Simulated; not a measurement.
# BaSrNbBiO6: where the electrons are, part 2 of 2

Aim: see in BaSrNbBiO6 how the density differs from that of free atoms, which states sit where, where a hole goes, how the density follows a moved atom and how charge passes between sublattices. The geometry is as listed and is not relaxed.

DFT r2SCAN, scalar-relativistic, plane waves, PAW. The steps go on from the part before.

### Step 7. The crystal without its Ba atoms

The atoms left keep their places in the same cell.

File input.yaml:

```yaml
crystal:
  lattice:
    - [0.0, 4.32954577, 4.32954577]
    - [4.32954577, 0.0, 4.32954577]
    - [4.32954577, 4.32954577, 0.0]
  atoms:
    - { symbol: Sr, position: [0.75, 0.75, 0.75] }
    - { symbol: Nb, position: [0.5, 0.5, 0.5] }
    - { symbol: Bi, position: [0.0, 0.0, 0.0] }
    - { symbol: O, position: [0.73235976, 0.26764024, 0.26764024], spin: 1.0 }
    - { symbol: O, position: [0.26764024, 0.73235976, 0.73235976], spin: 1.0 }
    - { symbol: O, position: [0.73235976, 0.73235976, 0.26764024], spin: 1.0 }
    - { symbol: O, position: [0.26764024, 0.26764024, 0.73235976], spin: 1.0 }
    - { symbol: O, position: [0.26764024, 0.73235976, 0.26764024], spin: 1.0 }
    - { symbol: O, position: [0.73235976, 0.26764024, 0.73235976], spin: 1.0 }
magnetization:
  spin_polarized: true
basis:
  ecutwfc: 500
  fft_grid_basis: typed
kpoints:
  mp_grid: { grid: [6, 6, 6] }
hamiltonian:
  xc: r2scan
  pseudopotentials: { kind: paw }
scf:
  occupations: { method: gaussian, width: 0.1 }
output:
  forces: true
  stress: true
  eigenvalues: true
  bader: true
  write_density: true
  volumetric_format: npy
  populations: true
```

The run is started by

```console
$ dft run input.yaml --threads 2 --pin off --max-ram 4096MiB --backend cpu --events-out ev --progress --plain --runs-dir out
```

Output (excerpt; [...] marks lines left out):

```text
Warning: RAYON_NUM_THREADS=2 ignored (pool sized by the plan → 2); use --threads N
[...]
Pseudopotentials: kind: paw
Pseudopotential: Sr, paw, valence charge 10, recommended cutoff 500 eV (meta_gga), Sr.paw
Pseudopotential: Nb, paw, valence charge 13, recommended cutoff 500 eV (meta_gga), Nb.paw
Pseudopotential: Bi, paw, valence charge 15, recommended cutoff 500 eV (meta_gga), Bi.paw
Pseudopotential: O, paw, valence charge 6, recommended cutoff 500 eV (meta_gga), O.paw
Functional definition: r2SCAN
[...]
Crystal: 9 atoms, lattice volume = 162.314 Å³
Basis set: ecut = 500 eV, 4111 PW (Γ), exchange–correlation on 180×180×180 points (64 copies of the dense FFT grid, shifted against one another)
Bands: 49, of which v1, the nominal top of the filled ones, is band 37 counted from 1 (36 counted from 0)
Symmetry: 24 space group operations
[...]
  P = ⅓ Tr σ = -15.3908 GPa (-153.908 kbar)
--- Band table (eV; the first three rows and the last of 32) ---
[...]
--- Löwdin populations: 9 sites ---
  site symbol       q [e]    m [muB]
     0     Sr      8.2232    -0.0034
     1     Nb     11.4638    -0.0580
     2     Bi     13.2641    -0.0183
     3      O      6.7642     0.0912
     4      O      6.7642     0.0912
     5      O      6.7642     0.0912
     6      O      6.7642     0.0912
     7      O      6.7642     0.0912
     8      O      6.7642     0.0912
  spilling = 0.006264 (of n_electrons = 74.000000)
--- Bader charges: 9 sites ---
  site symbol  charge [e]  shift [e]    m [muB]
     0     Sr      1.7195     0.0000    -0.0054
     1     Nb      2.8231     0.0023    -0.0397
     2     Bi      2.2352     0.0021    -0.0128
     3      O     -1.1296     0.0000     0.0853
     4      O     -1.1297     0.0000     0.0853
     5      O     -1.1296     0.0000     0.0853
     6      O     -1.1296     0.0000     0.0853
     7      O     -1.1296     0.0000     0.0853
     8      O     -1.1297     0.0000     0.0853
  estimated error of the sums over rays = 8.5e-4 e
```

It took 2.7 min on 2 threads of Arm Neoverse N1, shared host; peak memory 0.9 GiB.

### Step 8. The Ba sublattice alone

The atoms left keep their places in the same cell.

File input.yaml:

```yaml
crystal:
  lattice:
    - [0.0, 4.32954577, 4.32954577]
    - [4.32954577, 0.0, 4.32954577]
    - [4.32954577, 4.32954577, 0.0]
  atoms:
    - { symbol: Ba, position: [0.25, 0.25, 0.25] }
basis:
  ecutwfc: 500
  fft_grid_basis: typed
kpoints:
  mp_grid: { grid: [6, 6, 6] }
hamiltonian:
  xc: r2scan
  pseudopotentials: { kind: paw }
scf:
  occupations: { method: gaussian, width: 0.1 }
output:
  forces: true
  stress: true
  eigenvalues: true
  bader: true
  write_density: true
  volumetric_format: npy
```

The run is started by

```console
$ dft run input.yaml --threads 2 --pin off --max-ram 4096MiB --backend cpu --events-out ev --progress --plain --runs-dir out
```

Output (excerpt; [...] marks lines left out):

```text
Warning: RAYON_NUM_THREADS=2 ignored (pool sized by the plan → 2); use --threads N
[...]
[... 3 set-up lines as earlier in the session ...]
[...]
Crystal: 1 atoms, lattice volume = 162.314 Å³
Basis set: ecut = 500 eV, 4111 PW (Γ), exchange–correlation on 180×180×180 points (64 copies of the dense FFT grid, shifted against one another)
Bands: 9, of which v1, the nominal top of the filled ones, is band 5 counted from 1 (4 counted from 0)
Symmetry: 48 space group operations
Space group: Fm-3m (ITA 225), of the structure as read, at distance tolerance 5.5e-5 Å
k-points: 16 of 216
[...]
SCF iter   1: F=—  HF=-5963.361978 eV  |F-HF|=—  |Δ(HF+E_count)|=         —  Δρ=2.91e-3  dr2=3.17e-2  dr2_τ=7.61e-4  ethr=1.77e-3  ⟨swp⟩=6.3  Hψ=1276  notcnv=0
[...]
SCF iter   7: F=-5963.457194 eV  HF=-5963.457193 eV  |F-HF|=7.97e-8  |Δ(HF+E_count)|=   9.58e-7  Δρ=3.21e-6  dr2=5.33e-8  dr2_τ=9.67e-11  ethr=1.00e-9  ⟨swp⟩=8.9  Hψ=1102  notcnv=0
[...]
SCF converged after 7 iterations
Free energy (F): -5963.457194 eV
[...]
E sigma→0 (E₀):  -5963.451596 eV
Entropy (-TS):   -0.011195 eV (-11.195 meV/atom)
Fermi energy:    1.171947 eV
[...]
--- Forces (eV/Å), atoms counted from 1 ---
  atom   1  Ba     0.00000000    -0.00000000    -0.00000000
[...]
--- Stress (GPa, compression-positive) ---
       -1.656052       0.000000       0.000000
        0.000000      -1.656052      -0.000000
       -0.000000      -0.000000      -1.656052
  P = ⅓ Tr σ = -1.6561 GPa (-16.561 kbar)
--- Band table (eV; the first three rows and the last of 16) ---
  k-point 0: bands = ["-30.6421", "-15.2901", "-15.2901", "-15.2901", "-0.9273", "2.1663", "2.1663", "2.1663", "2.6871"]
[...]
--- Bader charges: 1 site ---
  site symbol  charge [e]  shift [e]
     0     Ba      0.0000     0.0000
  estimated error of the sums over rays = 9.6e-7 e
```

Wall time 7.2 s (2 threads of Arm Neoverse N1, shared host); peak memory 0.72 GiB.

### Step 9. Summary of results

What follows sums up all 2 parts.

```
                         quantity                                              value
                  gap on the mesh                                            2.31 eV
                         pressure                                           -5.1 GPa
                    Bader charges  Ba +1.61, Sr +1.69, Nb +2.84, Bi +1.95, O -1.35 e
      the top of the valence band                       O 2p (70 %) and Bi 6s (20 %)
the bottom of the conduction band                       Nb 4d (65 %) and O 2p (20 %)
stiffness against the shift of O8                                         15.7 eV/Å²
```

**Reading.** In space (atomic cells sized by Bader volumes, not orbital character) the change of density that the hole brings, screening included, divides as O about 65 %, Bi about 15 %, Ba about 10 %, Sr little and Nb little; this need not match the band edge's orbital character. These runs have no spin-orbit coupling; with Bi it would split and shift bands. Some metallic runs here have no spin polarisation while others do, so their energies compare only roughly.

These are semilocal Kohn-Sham gaps, which aren't the measured quantity. Such gaps usually fall short of the measured ones; spin-orbit coupling, left out here, narrows gaps with Bi, so the two errors partly cancel.
